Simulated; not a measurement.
**Nudged elastic band run: Si₈O₁₄F, charge +1**

The input (input.yaml):

```yaml
crystal:
  lattice:
    - [7.081752, 0.0, 0.0]
    - [0.0, 7.081752, 0.0]
    - [0.0, 0.0, 7.081752]
  atoms:
    - { symbol: Si, position: [0.96386527, 0.52382673, 0.49891744] }
    - { symbol: Si, position: [0.53152664, 0.52313722, 1.03339282] }
    - { symbol: Si, position: [0.47011168, 0.99750487, 0.50232446] }
    - { symbol: Si, position: [0.03198879, -0.00984981, 0.00671691] }
    - { symbol: Si, position: [0.71013991, 0.76234556, 0.2208429] }
    - { symbol: Si, position: [0.77758988, 0.20799115, 0.73016959] }
    - { symbol: Si, position: [0.25492065, 0.71789107, 0.75848893] }
    - { symbol: Si, position: [0.24485704, 0.27979669, 0.27744903] }
    - { symbol: O, position: [0.82621198, 0.34861476, 0.56147157] }
    - { symbol: O, position: [0.34448235, 0.18408609, 0.45992958] }
    - { symbol: O, position: [0.20184985, 0.85598078, 0.93351366] }
    - { symbol: O, position: [0.11607873, 0.45761421, 0.34172379] }
    - { symbol: O, position: [0.95940855, 0.12042265, 0.82978868] }
    - { symbol: O, position: [0.41450285, 0.36478773, 0.14494937] }
    - { symbol: O, position: [0.42557699, 0.58413628, 0.84128239] }
    - { symbol: O, position: [0.56830337, 0.92318974, 0.30615726] }
    - { symbol: O, position: [0.11246623, 0.12627788, 0.17097659] }
    - { symbol: O, position: [0.33719115, 0.82801441, 0.57682532] }
    - { symbol: F, position: [0.69437312, 0.35426829, 0.91193071] }
    - { symbol: O, position: [0.82251365, 0.67547594, 0.40099198] }
    - { symbol: O, position: [0.06855247, 0.60147191, 0.68880339] }
    - { symbol: O, position: [0.61892203, 0.05730907, 0.67223824] }
    - { symbol: O, position: [0.85339949, 0.86114128, 0.07255899] }
total_charge: 1
basis:
  ecutwfc: 420.0
kpoints:
  mp_grid: { grid: [2, 2, 2] }
hamiltonian:
  xc: pbe
  dispersion: d3bj
  pseudopotentials: { kind: paw, paw: { folder: soft_1 } }
scf:
  occupations: { method: gaussian, width: 0.05 }
  lower_state_search: "off"
neb:
  images: 3
  f_tol: 0.05
  initial_path: idpp
  max_iterations: 80
  spring: 2.0
  final_atoms:
    - { symbol: Si, position: [0.98656011, 0.48463649, 0.47360506] }
    - { symbol: Si, position: [0.49711516, 0.47457671, 0.93892847] }
    - { symbol: Si, position: [0.512949, 1.006048, 0.53504442] }
    - { symbol: Si, position: [0.00894826, 0.00186114, 0.02515] }
    - { symbol: Si, position: [0.73820987, 0.74971747, 0.26285581] }
    - { symbol: Si, position: [0.75064702, 0.27591338, 0.79456485] }
    - { symbol: Si, position: [0.21423342, 0.75983615, 0.72326794] }
    - { symbol: Si, position: [0.28625783, 0.2365749, 0.25475562] }
    - { symbol: O, position: [0.85253424, 0.41561764, 0.64617447] }
    - { symbol: O, position: [0.46542602, 0.16571121, 0.3784096] }
    - { symbol: O, position: [0.05985059, 0.8308804, 0.87901058] }
    - { symbol: O, position: [0.12245487, 0.32115209, 0.39084326] }
    - { symbol: O, position: [0.90842832, 0.19181869, 0.93912845] }
    - { symbol: O, position: [0.37155716, 0.3957463, 0.11011681] }
    - { symbol: O, position: [0.36968962, 0.60354256, 0.8017519] }
    - { symbol: O, position: [0.60133812, 0.81771528, 0.43013161] }
    - { symbol: O, position: [0.20305321, 0.06246516, 0.13087862] }
    - { symbol: O, position: [0.32497969, 0.94538066, 0.6492948] }
    - { symbol: F, position: [0.60320252, 0.67813401, 1.07298856] }
    - { symbol: O, position: [0.84733039, 0.55567359, 0.30219307] }
    - { symbol: O, position: [0.10731797, 0.66520921, 0.54481046] }
    - { symbol: O, position: [0.65781653, 0.09415515, 0.68958242] }
    - { symbol: O, position: [0.8576573, 0.92007655, 0.17895596] }
  order_check: true
```

Launched with:

```bash
$ dft run input.yaml --threads 2 --pin off --max-ram 5120MiB --backend cpu --events-out ev --progress --plain --runs-dir out
```

Output, in part (warnings, iteration lines):

```
NEB end point (image 0): max|allowed force component| = 1.121e-2 eV/Å (the criterion of neb.relax_end_points is 1.000e-2)
NEB end point (image 4): max|allowed force component| = 2.448e-2 eV/Å (the criterion of neb.relax_end_points is 1.000e-2)
NEB iter   1: max|band force component| = 3.714e0 eV/Å  barrier→ = 5.6040 eV  barrier← = 5.6205 eV  Δτ_max = 0.1759 Å  (56 SCF iters)
NEB iter   2: max|band force component| = 2.914e0 eV/Å  barrier→ = 4.9831 eV  barrier← = 4.9996 eV  Δτ_max = 0.2000 Å  (28 SCF iters)
NEB iter   3: max|band force component| = 1.854e0 eV/Å  barrier→ = 4.2995 eV  barrier← = 4.3160 eV  Δτ_max = 0.1888 Å  (27 SCF iters)
NEB iter   4: max|band force component| = 2.194e0 eV/Å  barrier→ = 3.6478 eV  barrier← = 3.6643 eV  Δτ_max = 0.1833 Å  (26 SCF iters)
NEB iter   5: max|band force component| = 2.337e0 eV/Å  barrier→ = 2.3947 eV  barrier← = 2.4112 eV  Δτ_max = 0.1858 Å  (27 SCF iters)
NEB iter   6: max|band force component| = 1.533e0 eV/Å  barrier→ = 1.6956 eV  barrier← = 1.7121 eV  Δτ_max = 0.2000 Å  (26 SCF iters)
NEB iter   7: max|band force component| = 1.002e0 eV/Å  barrier→ = 1.2863 eV  barrier← = 1.3028 eV  Δτ_max = 0.2000 Å  (24 SCF iters)
NEB iter   8: max|band force component| = 6.915e-1 eV/Å  barrier→ = 0.9190 eV  barrier← = 0.9355 eV  Δτ_max = 0.0948 Å  (24 SCF iters)
[... lines left out ...]
NEB iter  80: max|band force component| = 1.973e0 eV/Å  barrier→ = 0.4363 eV  barrier← = 0.4528 eV  CI = image 1  Δτ_max = 0.0861 Å  (24 SCF iters)
Error: NEB band did not converge after 80 iterations: max|band force component| = 1.97e0 eV/Å (threshold 5.0e-2); raise `neb.max_iterations` in a new run, which can start from the last band evaluated (`neb.initial_path`, with `crystal.atoms` and `neb.final_atoms` set to its first and last images), …
```

It did not converge within its limit. The band didn't meet its force threshold, so its energies are provisional: the largest band force was still 1.97 eV/Å, and over the last iterations the top moved between 0.20 and 0.44 eV. Neighbouring images lie up to 3.3 Å apart, so the band is torn or far too coarse. Inner images lie below an end point, which means an intermediate or an end that isn't the lowest structure nearby. Limits of this set-up: no spin, though dangling bonds at a vacancy may carry it, a small cell, in which the defect meets its images, charged cell in a uniform background, uncorrected.

Final band (atoms are numbered from 1 in the order of the input):

| image | path coordinate (Å) | energy (eV) | Si2–Si5 (Å) | Si6–F19 (Å) | Si2–Si6 (Å) |
| --- | --- | --- | --- | --- | --- |
| 0 | 0.00 | 0.00 | 2.50 | 1.75 | 3.55 |
| 1 | 3.00 | 0.44 | 2.52 | 1.79 | 3.80 |
| 2 | 6.31 | -0.07 | 3.55 | 3.39 | 2.47 |
| 3 | 9.61 | -0.10 | 3.50 | 3.64 | 2.45 |
| 4 | 12.92 | -0.02 | 3.46 | 3.62 | 2.50 |

The run took 26 min on 2 threads of Arm Neoverse V2 (shared host), peak memory 1.1 GiB.
